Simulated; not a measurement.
# C4H12Se4Si: a spread of methods and bases

How do the results and run time of C4H12Se4Si respond when the settings are drawn wide?

Method: the settings change from run to run; program: unnamed code, Gaussian basis.

### 1 The relaxed structure

An earlier PBE0-D4 in a triple-zeta def2 set relaxation fixed the geometry.

SMILES `C[Se][Si]([Se]C)([Se]C)[Se]C`, 21 atoms, charge 0, spin multiplicity 1.

Atoms are counted from 1 here; the program's logs count them from 0.

Bond lengths: C1–Se2 1.956 Å, C1–H10 1.089 Å, C1–H11 1.088 Å, C1–H12 1.088 Å, Se2–Si3 2.271 Å, Si3–Se4 2.271 Å, Si3–Se6 2.271 Å, Si3–Se8 2.271 Å, Se4–C5 1.956 Å, C5–H13 1.088 Å, C5–H14 1.089 Å, C5–H15 1.088 Å, Se6–C7 1.956 Å, C7–H16 1.089 Å, C7–H17 1.088 Å, C7–H18 1.088 Å, Se8–C9 1.956 Å, C9–H19 1.089 Å and more. Angles: Se2–C1–H10 106.3°, Se2–C1–H11 109.7°, Se2–C1–H12 109.7°, H10–C1–H11 110.3°, H10–C1–H12 110.3°, H11–C1–H12 110.4°, C1–Se2–Si3 96.1°, Se2–Si3–Se4 112.9°, Se2–Si3–Se6 112.9°, Se2–Si3–Se8 102.8°, Se4–Si3–Se6 102.8°, Se4–Si3–Se8 112.9°, Se6–Si3–Se8 112.9°, Si3–Se4–C5 96.1°, Se4–C5–H13 109.7°, Se4–C5–H14 106.3°, Se4–C5–H15 109.7°, H13–C5–H14 110.3° and more.

### 2 r2SCAN50/6-31G

This run has unrestricted orbitals, high accuracy.

Input file in.yaml:

```yaml
crystal:
  periodic: [false, false, false]
  atoms:
    - {symbol: C, position_ang: [0.509450, 2.105699, -2.284401]}
    - {symbol: Se, position_ang: [-0.622142, 0.518075, -2.121766]}
    - {symbol: Si, position_ang: [-0.006042, 0.000462, 0.002187]}
    - {symbol: Se, position_ang: [2.230101, -0.334118, 0.217744]}
    - {symbol: C, position_ang: [2.350003, -1.782031, -1.092488]}
    - {symbol: Se, position_ang: [-0.406743, 1.683537, 1.473656]}
    - {symbol: C, position_ang: [-2.328345, 1.807665, 1.127847]}
    - {symbol: Se, position_ang: [-1.224914, -1.865573, 0.439025]}
    - {symbol: C, position_ang: [-0.554820, -2.129261, 2.258082]}
    - {symbol: H, position_ang: [0.335390, 2.504282, -3.282265]}
    - {symbol: H, position_ang: [1.553877, 1.825220, -2.165950]}
    - {symbol: H, position_ang: [0.226054, 2.836821, -1.530269]}
    - {symbol: H, position_ang: [2.029632, -1.421450, -2.067628]}
    - {symbol: H, position_ang: [3.396548, -2.079744, -1.124203]}
    - {symbol: H, position_ang: [1.728693, -2.616606, -0.774722]}
    - {symbol: H, position_ang: [-2.704787, 2.598671, 1.773978]}
    - {symbol: H, position_ang: [-2.806478, 0.861150, 1.370832]}
    - {symbol: H, position_ang: [-2.497452, 2.059901, 0.083182]}
    - {symbol: H, position_ang: [-1.048739, -3.021114, 2.639584]}
    - {symbol: H, position_ang: [0.523083, -2.274722, 2.234277]}
    - {symbol: H, position_ang: [-0.806768, -1.266066, 2.870397]}
basis:
  gaussian: {orbitals: 6-31G}
magnetization: {spin_polarized: true, initial_magnetization: 0}
hamiltonian: {xc: {name: r2SCAN50}}
accuracy: high
```

The run is started by

```bash
dft run in.yaml --threads 11 --pin off --events-out ev --progress --plain --max-ram 174080MiB --backend cpu
```

Output:

```text
Functional definition: r2SCAN50
  name "r2SCAN50"
  cite "Bursch, Neugebauer, Ehlert & Grimme, J. Chem. Phys. 156, 134105 (2022) doi:10.1063/5.0086040"
  cite "Furness, Kaplan, Ning, Perdew & Sun, J. Phys. Chem. Lett. 11, 8208 (2020) doi:10.1021/acs.jpclett.0c02405"
  cite "Furness, Kaplan, Ning, Perdew & Sun, J. Phys. Chem. Lett. 11, 9248 (2020) doi:10.1021/acs.jpclett.0c03077"
  parent r2scan
  parameter a = 0.5
  parameter k0 = 0.174
  parameter k1 = 0.065
  parameter a1 = 4.9479
  exchange = (1 - a)*r2scan_x(k0 = k0, k1 = k1, a1 = a1) + a*exact_x
  correlation = r2scan_c
4045 factors; integrals over basis functions are off by at most 3.7e-8 eV
mean field evaluation 1: about -273570.1714 eV, gradient 2.7e1 eV
mean field evaluation 2: about -273571.2429 eV, gradient 2.2e1 eV
mean field evaluation 4: about -273573.9005 eV, gradient 6.5e-1 eV
mean field evaluation 8: about -273573.8864 eV, gradient 3.3e-2 eV
mean field evaluation 16: about -273573.8864 eV, gradient 6.9e-6 eV
mean field -273573.88643209 eV, -10053.6548913391 hartree, gradient 2.5e-8 eV, S^2 0.000000; 0 other end points of the search recorded, 0 dependent functions left out
reference -273573.88643366 eV, -10053.6548913966 hartree; 93, 93 occupied and 96, 96 virtual orbitals, 4045 factors
Total energy: -273573.88643366 eV, -10053.6548913966 hartree
```

Wall time 21 s (11 threads of AMD EPYC 7R13, shared host); peak memory 3 GiB.

⟨S²⟩ 0.000.

### 3 B97M-V/aug-cc-pVDZ

Set apart from the defaults: atoms shaken by 0.08 Å.

Input file in.yaml:

```yaml
crystal:
  periodic: [false, false, false]
  atoms:
    - {symbol: C, position_ang: [0.673481, 2.148766, -2.320931]}
    - {symbol: Se, position_ang: [-0.678756, 0.566753, -2.103761]}
    - {symbol: Si, position_ang: [-0.114965, 0.077798, -0.027769]}
    - {symbol: Se, position_ang: [2.226105, -0.220065, 0.365269]}
    - {symbol: C, position_ang: [2.396955, -1.842687, -1.166404]}
    - {symbol: Se, position_ang: [-0.333119, 1.742522, 1.536772]}
    - {symbol: C, position_ang: [-2.303403, 1.698254, 0.970274]}
    - {symbol: Se, position_ang: [-1.304466, -1.819081, 0.519152]}
    - {symbol: C, position_ang: [-0.462503, -2.195858, 2.304671]}
    - {symbol: H, position_ang: [0.222013, 2.485825, -3.219642]}
    - {symbol: H, position_ang: [1.525814, 1.781953, -2.158163]}
    - {symbol: H, position_ang: [0.201269, 2.803774, -1.561388]}
    - {symbol: H, position_ang: [2.104117, -1.445274, -2.050441]}
    - {symbol: H, position_ang: [3.397337, -1.984031, -1.150227]}
    - {symbol: H, position_ang: [1.619941, -2.647671, -0.895350]}
    - {symbol: H, position_ang: [-2.641202, 2.385928, 1.824587]}
    - {symbol: H, position_ang: [-2.834323, 0.874302, 1.382973]}
    - {symbol: H, position_ang: [-2.410590, 2.006823, 0.154750]}
    - {symbol: H, position_ang: [-1.083719, -2.962099, 2.585139]}
    - {symbol: H, position_ang: [0.537819, -2.232086, 2.359816]}
    - {symbol: H, position_ang: [-0.844387, -1.292887, 2.824200]}
basis:
  gaussian: {orbitals: aug-cc-pVDZ}
hamiltonian: {xc: {name: B97M-V}}
```

The run is started by

```bash
dft run in.yaml --threads 11 --pin off --events-out ev --progress --plain --max-ram 174080MiB --backend cuda --devices 0, --max-vram 75GiB
```

Output, shortened:

```text
Functional definition: B97M-V
  name "B97M-V"
  cite "Mardirossian & Head-Gordon, J. Chem. Phys. 142, 074111 (2015) doi:10.1063/1.4907719"
  cite "Becke, J. Chem. Phys. 107, 8554 (1997) doi:10.1063/1.475007"
  cite "Vydrov & Van Voorhis, J. Chem. Phys. 133, 244103 (2010) doi:10.1063/1.3521275"
  # Of w^i u^j: cxij and so on, Table III.
[...]
  gx(w, u) = cx00 + cx01*u + cx02*u^2 + (cx10 + cx11*u)*w
  gss(w, u) = css00 + css02*u^2 + css10*w + (css32*w^3 + css42*w^4)*u^2
  gos(w, u) = cos00 + cos01*u + cos03*u^3 + cos10*w + cos32*w^3*u^2
[...]
      + integral(e_c_pw_mod_opposite_spin*gos(b97_w_opposite, b97_u_opposite)) + vv10(b, c)
3803 factors; their error is unknown
[...]
mean field -273567.05268262 eV, -10053.4037556782 hartree, gradient 4.8e-5 eV, S^2 0.000000; 0 other end points of the search recorded, 0 dependent functions left out
reference -273567.05286858 eV, -10053.4037625120 hartree; 93, 93 occupied and 278, 278 virtual orbitals, 3803 factors
Total energy: -273567.05286858 eV, -10053.4037625120 hartree
```

Run time: 3.1 s. Hardware: 1 × H100 with 11 threads of AMD EPYC 7R13, shared host.

### 4 RPBE/aug-cc-pVDZ

This run has charge +1, multiplicity 2, restricted open-shell orbitals, D3(BJ) dispersion, the search for lower states set to full.

Input file in.yaml:

```yaml
crystal:
  periodic: [false, false, false]
  atoms:
    - {symbol: C, position_ang: [0.509450, 2.105699, -2.284401]}
    - {symbol: Se, position_ang: [-0.622142, 0.518075, -2.121766]}
    - {symbol: Si, position_ang: [-0.006042, 0.000462, 0.002187]}
    - {symbol: Se, position_ang: [2.230101, -0.334118, 0.217744]}
    - {symbol: C, position_ang: [2.350003, -1.782031, -1.092488]}
    - {symbol: Se, position_ang: [-0.406743, 1.683537, 1.473656]}
    - {symbol: C, position_ang: [-2.328345, 1.807665, 1.127847]}
    - {symbol: Se, position_ang: [-1.224914, -1.865573, 0.439025]}
    - {symbol: C, position_ang: [-0.554820, -2.129261, 2.258082]}
    - {symbol: H, position_ang: [0.335390, 2.504282, -3.282265]}
    - {symbol: H, position_ang: [1.553877, 1.825220, -2.165950]}
    - {symbol: H, position_ang: [0.226054, 2.836821, -1.530269]}
    - {symbol: H, position_ang: [2.029632, -1.421450, -2.067628]}
    - {symbol: H, position_ang: [3.396548, -2.079744, -1.124203]}
    - {symbol: H, position_ang: [1.728693, -2.616606, -0.774722]}
    - {symbol: H, position_ang: [-2.704787, 2.598671, 1.773978]}
    - {symbol: H, position_ang: [-2.806478, 0.861150, 1.370832]}
    - {symbol: H, position_ang: [-2.497452, 2.059901, 0.083182]}
    - {symbol: H, position_ang: [-1.048739, -3.021114, 2.639584]}
    - {symbol: H, position_ang: [0.523083, -2.274722, 2.234277]}
    - {symbol: H, position_ang: [-0.806768, -1.266066, 2.870397]}
basis:
  gaussian: {orbitals: aug-cc-pVDZ}
total_charge: 1
magnetization: {spin_polarized: false, initial_magnetization: 1}
hamiltonian: {xc: {name: RPBE}, dispersion: d3bj}
scf: {lower_state_search: full}
output: {forces: true}
```

Same command.

Output, shortened:

```text
Functional definition: RPBE
  name "RPBE"
  cite "Hammer, Hansen & Nørskov, Phys. Rev. B 59, 7413 (1999) doi:10.1103/PhysRevB.59.7413"
  cite "Perdew, Burke & Ernzerhof, Phys. Rev. Lett. 77, 3865 (1996) doi:10.1103/PhysRevLett.77.3865"
[...]
3803 factors; their error is unknown
[...]
mean field -273598.32302905 eV, -10054.5529197134 hartree, gradient 3.4e-5 eV, S^2 0.750000; 12 other end points of the search recorded, 0 dependent functions left out
[...]
reference -273598.32314423 eV, -10054.5529239461 hartree; 93, 92 occupied and 278, 279 virtual orbitals, 3803 factors
Total energy: -273602.99931707 eV, -10054.7247701286 hartree
Atom 0 at     0.509450     2.105699    -2.284401 Å, force     0.066725     0.074884     0.023938 eV/Å
Atom 1 at    -0.622142     0.518075    -2.121766 Å, force    -0.207026    -0.288973     0.022663 eV/Å
[...]
Atom 11 at     0.226054     2.836821    -1.530269 Å, force    -0.158696     0.253888     0.271834 eV/Å
Atom 12 at     2.029632    -1.421450    -2.067628 Å, force    -0.095133     0.183539    -0.348738 eV/Å
Atom 13 at     3.396548    -2.079744    -1.124203 Å, force     0.414585    -0.093627     0.009867 eV/Å
Atom 14 at     1.728693    -2.616606    -0.774722 Å, force    -0.215547    -0.296806     0.171646 eV/Å
Atom 15 at    -2.704787     2.598671     1.773978 Å, force    -0.116890     0.312840     0.263382 eV/Å
Atom 16 at    -2.806478     0.861150     1.370832 Å, force    -0.140406    -0.356584     0.133036 eV/Å
Atom 17 at    -2.497452     2.059901     0.083182 Å, force    -0.015815     0.126021    -0.384134 eV/Å
Atom 18 at    -1.048739    -3.021114     2.639584 Å, force    -0.208402    -0.350254     0.120606 eV/Å
Atom 19 at     0.523083    -2.274722     2.234277 Å, force     0.391324    -0.081754    -0.057495 eV/Å
Atom 20 at    -0.806768    -1.266066     2.870397 Å, force    -0.142765     0.324294     0.198051 eV/Å
Dipole moment:    -0.000083     0.000026     0.000140 e Å
```

Run time: 13 s. Hardware: 1 × H100 with 11 threads of AMD EPYC 7R13, shared host.

Largest force 0.425 eV/Å.

### 5 LC-wPBE/x2c-TZVPPall

Options: high accuracy.

in.yaml: that of step 4 with these lines changed.

```diff
@@ -25,7 +25,5 @@
 basis:
-  gaussian: {orbitals: aug-cc-pVDZ}
-total_charge: 1
-magnetization: {spin_polarized: false, initial_magnetization: 1}
-hamiltonian: {xc: {name: RPBE}, dispersion: d3bj}
-scf: {lower_state_search: full}
+  gaussian: {orbitals: x2c-TZVPPall}
+hamiltonian: {xc: {name: LC-wPBE}}
+accuracy: high
 output: {forces: true}
```

The command is unchanged.

Output, shortened:

```text
Functional definition: LC-wPBE
  name "LC-wPBE"
  cite "Vydrov & Scuseria, J. Chem. Phys. 125, 234109 (2006) doi:10.1063/1.2409292"
  cite "Heyd & Scuseria, J. Chem. Phys. 120, 7274 (2004) doi:10.1063/1.1668634"
  cite "Ernzerhof & Perdew, J. Chem. Phys. 109, 3313 (1998) doi:10.1063/1.476928"
  cite "Perdew, Burke & Ernzerhof, Phys. Rev. Lett. 77, 3865 (1996) doi:10.1103/PhysRevLett.77.3865"
  parent pbe
[...]
9142 factors; integrals over basis functions are off by at most 1.5e-7 eV
1576 factors; integrals over basis functions are off by at most 2.1e-9 eV
[...]
mean field -276691.25679059 eV, -10168.2161389842 hartree, gradient 5.1e-8 eV, S^2 0.000000; 0 other end points of the search recorded, 0 dependent functions left out
[...]
reference -276691.25679059 eV, -10168.2161389842 hartree; 93, 93 occupied and 433, 433 virtual orbitals, 9142 factors
[...]
Atom 11 at     0.226054     2.836821    -1.530269 Å, force     0.027049    -0.035789    -0.067027 eV/Å
Atom 12 at     2.029632    -1.421450    -2.067628 Å, force     0.035734    -0.040384     0.059370 eV/Å
Atom 13 at     3.396548    -2.079744    -1.124203 Å, force    -0.075095     0.007343    -0.010728 eV/Å
Atom 14 at     1.728693    -2.616606    -0.774722 Å, force     0.057370     0.045328    -0.033159 eV/Å
Atom 15 at    -2.704787     2.598671     1.773978 Å, force     0.008328    -0.056339    -0.050375 eV/Å
Atom 16 at    -2.806478     0.861150     1.370832 Å, force     0.015256     0.077603    -0.012752 eV/Å
Atom 17 at    -2.497452     2.059901     0.083182 Å, force    -0.006825    -0.008100     0.079844 eV/Å
Atom 18 at    -1.048739    -3.021114     2.639584 Å, force     0.042535     0.062566    -0.009838 eV/Å
Atom 19 at     0.523083    -2.274722     2.234277 Å, force    -0.078405    -0.001903     0.020113 eV/Å
Atom 20 at    -0.806768    -1.266066     2.870397 Å, force     0.017574    -0.073802    -0.025676 eV/Å
Dipole moment:    -0.000067     0.000018     0.000054 e Å
```

Run time: 11 s. Hardware: 1 × H100 with 11 threads of AMD EPYC 7R13, shared host; peak host memory 2.4 GiB.

Largest force 0.436 eV/Å, dipole 0.00 D.

### 6 RPBE/def2-TZVPD

Set apart from the defaults: unrestricted orbitals, D3(BJ) dispersion.

in.yaml: that of step 5 with these lines changed.

```diff
@@ -25,5 +25,5 @@
 basis:
-  gaussian: {orbitals: x2c-TZVPPall}
-hamiltonian: {xc: {name: LC-wPBE}}
-accuracy: high
+  gaussian: {orbitals: def2-TZVPD}
+magnetization: {spin_polarized: true, initial_magnetization: 0}
+hamiltonian: {xc: {name: RPBE}, dispersion: d3bj}
 output: {forces: true}
```

Launched as before.

Output, shortened:

```text
Functional definition: RPBE
  name "RPBE"
  cite "Hammer, Hansen & Nørskov, Phys. Rev. B 59, 7413 (1999) doi:10.1103/PhysRevB.59.7413"
  cite "Perdew, Burke & Ernzerhof, Phys. Rev. Lett. 77, 3865 (1996) doi:10.1103/PhysRevLett.77.3865"
[...]
3275 factors; their error is unknown
[...]
mean field -273610.23054856 eV, -10054.9905129844 hartree, gradient 1.9e-5 eV, S^2 0.000000; 0 other end points of the search recorded, 0 dependent functions left out
[...]
reference -273610.23063991 eV, -10054.9905163412 hartree; 93, 93 occupied and 434, 434 virtual orbitals, 3275 factors
Total energy: -273614.90681275 eV, -10055.1623625236 hartree
Atom 0 at     0.509450     2.105699    -2.284401 Å, force     0.097793     0.099643     0.046190 eV/Å
Atom 1 at    -0.622142     0.518075    -2.121766 Å, force    -0.187072    -0.298221     0.085547 eV/Å
[...]
Atom 11 at     0.226054     2.836821    -1.530269 Å, force    -0.076807     0.111941     0.180435 eV/Å
Atom 12 at     2.029632    -1.421450    -2.067628 Å, force    -0.091046     0.108971    -0.175996 eV/Å
Atom 13 at     3.396548    -2.079744    -1.124203 Å, force     0.234916    -0.041421     0.016325 eV/Å
Atom 14 at     1.728693    -2.616606    -0.774722 Å, force    -0.153435    -0.138459     0.091725 eV/Å
Atom 15 at    -2.704787     2.598671     1.773978 Å, force    -0.050794     0.177032     0.152740 eV/Å
Atom 16 at    -2.806478     0.861150     1.370832 Å, force    -0.053901    -0.215383     0.043170 eV/Å
Atom 17 at    -2.497452     2.059901     0.083182 Å, force     0.010279     0.032801    -0.223263 eV/Å
Atom 18 at    -1.048739    -3.021114     2.639584 Å, force    -0.124076    -0.197095     0.053677 eV/Å
Atom 19 at     0.523083    -2.274722     2.234277 Å, force     0.220215    -0.005894    -0.048403 eV/Å
Atom 20 at    -0.806768    -1.266066     2.870397 Å, force    -0.054478     0.202919     0.083663 eV/Å
Dipole moment:    -0.000054     0.000020     0.000052 e Å
```

Run time: 4.6 s. Hardware: 1 × H100 with 11 threads of AMD EPYC 7R13, shared host.

Largest force 0.362 eV/Å, dipole 0.00 D, ⟨S²⟩ 0.000.

### 7 B2PLYP/pcseg-2

This run has atoms shaken by 0.03 Å, the search for lower states set to off.

Input file in.yaml:

```yaml
crystal:
  periodic: [false, false, false]
  atoms:
    - {symbol: C, position_ang: [0.492796, 2.141271, -2.287870]}
    - {symbol: Se, position_ang: [-0.688337, 0.532333, -2.118045]}
    - {symbol: Si, position_ang: [0.024798, -0.030696, 0.007436]}
    - {symbol: Se, position_ang: [2.231200, -0.360751, 0.225173]}
    - {symbol: C, position_ang: [2.312211, -1.779739, -1.098590]}
    - {symbol: Se, position_ang: [-0.410326, 1.678078, 1.430653]}
    - {symbol: C, position_ang: [-2.353051, 1.827201, 1.121099]}
    - {symbol: Se, position_ang: [-1.274984, -1.849767, 0.413183]}
    - {symbol: C, position_ang: [-0.563333, -2.150780, 2.297924]}
    - {symbol: H, position_ang: [0.361783, 2.493566, -3.286533]}
    - {symbol: H, position_ang: [1.559033, 1.865243, -2.134351]}
    - {symbol: H, position_ang: [0.256889, 2.817047, -1.526105]}
    - {symbol: H, position_ang: [1.984902, -1.427658, -2.031990]}
    - {symbol: H, position_ang: [3.423275, -2.055708, -1.046768]}
    - {symbol: H, position_ang: [1.662961, -2.655976, -0.757121]}
    - {symbol: H, position_ang: [-2.726175, 2.590179, 1.757297]}
    - {symbol: H, position_ang: [-2.848549, 0.876488, 1.374157]}
    - {symbol: H, position_ang: [-2.545973, 2.026477, 0.107381]}
    - {symbol: H, position_ang: [-1.079634, -3.028351, 2.639211]}
    - {symbol: H, position_ang: [0.500973, -2.243650, 2.195330]}
    - {symbol: H, position_ang: [-0.798857, -1.263693, 2.880229]}
basis:
  gaussian: {orbitals: pcseg-2}
hamiltonian: {xc: {name: B2PLYP}}
scf: {lower_state_search: off}
```

Same command.

Output, shortened:

```text
Functional definition: B2PLYP
  name "B2PLYP"
  cite "Grimme, J. Chem. Phys. 124, 034108 (2006) doi:10.1063/1.2148954"
  cite "Becke, Phys. Rev. A 38, 3098 (1988) doi:10.1103/PhysRevA.38.3098"
  cite "Lee, Yang & Parr, Phys. Rev. B 37, 785 (1988) doi:10.1103/PhysRevB.37.785"
[...]
3038 factors; integrals over basis functions are off by at most 1.1e-3 eV
[...]
mean field -273563.08618585 eV, -10053.2579896104 hartree, gradient 3.9e-6 eV, S^2 0.000000; 0 other end points of the search recorded, 0 dependent functions left out
45 core orbitals not correlated: weight in the atoms' cores, before any rotation towards them, 1.000 or more for the frozen orbitals, at most 0.000 for the correlated occupied ones
reference -273563.08643873 eV, -10053.2579989036 hartree; 48, 48 occupied and 401, 401 virtual orbitals, 3038 factors
second order -56.74483820 eV of doubles, -0.00000000 eV of singles
Total energy: -273578.40754505 eV, -10053.8210391756 hartree
Checks for a lower state left out: stability, starts, cluster_reference, orbital_swaps, neighbouring_geometries, increment
```

It took 3.6 s on 1 × H100 with 11 threads of AMD EPYC 7R13, shared host; peak host memory 2.6 GiB.

### 8 SPW92/def2-TZVPP

Options: charge +1, multiplicity 2, coordinates scaled by 1.05, density fitting with def2-universal-jkfit, the search for lower states set to full.

Input file in.yaml:

```yaml
crystal:
  periodic: [false, false, false]
  atoms:
    - {symbol: C, position_ang: [0.534922, 2.210984, -2.398621]}
    - {symbol: Se, position_ang: [-0.653249, 0.543979, -2.227854]}
    - {symbol: Si, position_ang: [-0.006344, 0.000485, 0.002296]}
    - {symbol: Se, position_ang: [2.341606, -0.350824, 0.228631]}
    - {symbol: C, position_ang: [2.467503, -1.871133, -1.147112]}
    - {symbol: Se, position_ang: [-0.427080, 1.767713, 1.547339]}
    - {symbol: C, position_ang: [-2.444762, 1.898049, 1.184240]}
    - {symbol: Se, position_ang: [-1.286160, -1.958852, 0.460977]}
    - {symbol: C, position_ang: [-0.582560, -2.235724, 2.370986]}
    - {symbol: H, position_ang: [0.352159, 2.629496, -3.446379]}
    - {symbol: H, position_ang: [1.631571, 1.916481, -2.274248]}
    - {symbol: H, position_ang: [0.237357, 2.978662, -1.606783]}
    - {symbol: H, position_ang: [2.131114, -1.492523, -2.171009]}
    - {symbol: H, position_ang: [3.566375, -2.183731, -1.180413]}
    - {symbol: H, position_ang: [1.815128, -2.747436, -0.813458]}
    - {symbol: H, position_ang: [-2.840026, 2.728605, 1.862677]}
    - {symbol: H, position_ang: [-2.946802, 0.904207, 1.439374]}
    - {symbol: H, position_ang: [-2.622325, 2.162896, 0.087342]}
    - {symbol: H, position_ang: [-1.101176, -3.172170, 2.771563]}
    - {symbol: H, position_ang: [0.549237, -2.388458, 2.345990]}
    - {symbol: H, position_ang: [-0.847107, -1.329369, 3.013917]}
basis:
  gaussian: {orbitals: def2-TZVPP, fitting: {mean_field: def2-universal-jkfit}}
total_charge: 1
magnetization: {spin_polarized: true, initial_magnetization: 1}
hamiltonian: {xc: {name: SPW92}}
scf: {lower_state_search: full}
output: {forces: true}
```

The command is unchanged.

Output, shortened:

```text
Functional definition: SPW92
  name "SPW92"
  cite "Dirac, Proc. Camb. Phil. Soc. 26, 376 (1930) doi:10.1017/S0305004100016108"
  cite "Slater, Phys. Rev. 81, 385 (1951) doi:10.1103/PhysRev.81.385"
  cite "Perdew & Wang, Phys. Rev. B 45, 13244 (1992) doi:10.1103/PhysRevB.45.13244"
[...]
1708 factors; integrals over basis functions are off by at most 1.0e0 eV
[...]
mean field -273172.26325401 eV, -10038.8955117746 hartree, gradient 1.8e-5 eV, S^2 0.751122; 7 other end points of the search recorded, 0 dependent functions left out
[...]
reference -273172.26330979 eV, -10038.8955138245 hartree; 93, 92 occupied and 433, 434 virtual orbitals, 1708 factors
Total energy: -273172.26330979 eV, -10038.8955138245 hartree
Atom 0 at     0.534922     2.210984    -2.398621 Å, force     0.087353     0.111023     0.007525 eV/Å
[...]
Atom 11 at     0.237357     2.978662    -1.606783 Å, force     0.238686    -0.952775    -0.888204 eV/Å
Atom 12 at     2.131114    -1.492523    -2.171009 Å, force     0.390814    -0.317502     1.224233 eV/Å
Atom 13 at     3.566375    -2.183731    -1.180413 Å, force    -1.235034     0.456066     0.134237 eV/Å
Atom 14 at     1.815128    -2.747436    -0.813458 Å, force     0.739011     1.064824    -0.270565 eV/Å
Atom 15 at    -2.840026     2.728605     1.862677 Å, force     0.583396    -0.935875    -0.731277 eV/Å
Atom 16 at    -2.946802     0.904207     1.439374 Å, force     0.685528     1.107335    -0.237022 eV/Å
Atom 17 at    -2.622325     2.162896     0.087342 Å, force     0.328394    -0.278820     1.252244 eV/Å
Atom 18 at    -1.101176    -3.172170     2.771563 Å, force     0.528913     1.064619    -0.581789 eV/Å
Atom 19 at     0.549237    -2.388458     2.345990 Å, force    -1.310789     0.163044    -0.097109 eV/Å
Atom 20 at    -0.847107    -1.329369     3.013917 Å, force     0.227141    -1.003480    -0.833053 eV/Å
Dipole moment:    -0.000103     0.000025     0.000141 e Å
```

Wall time 6.5 s (1 × H100 with 11 threads of AMD EPYC 7R13, shared host).

Largest force 1.851 eV/Å, ⟨S²⟩ 0.751.

[end of part 1 of 2]
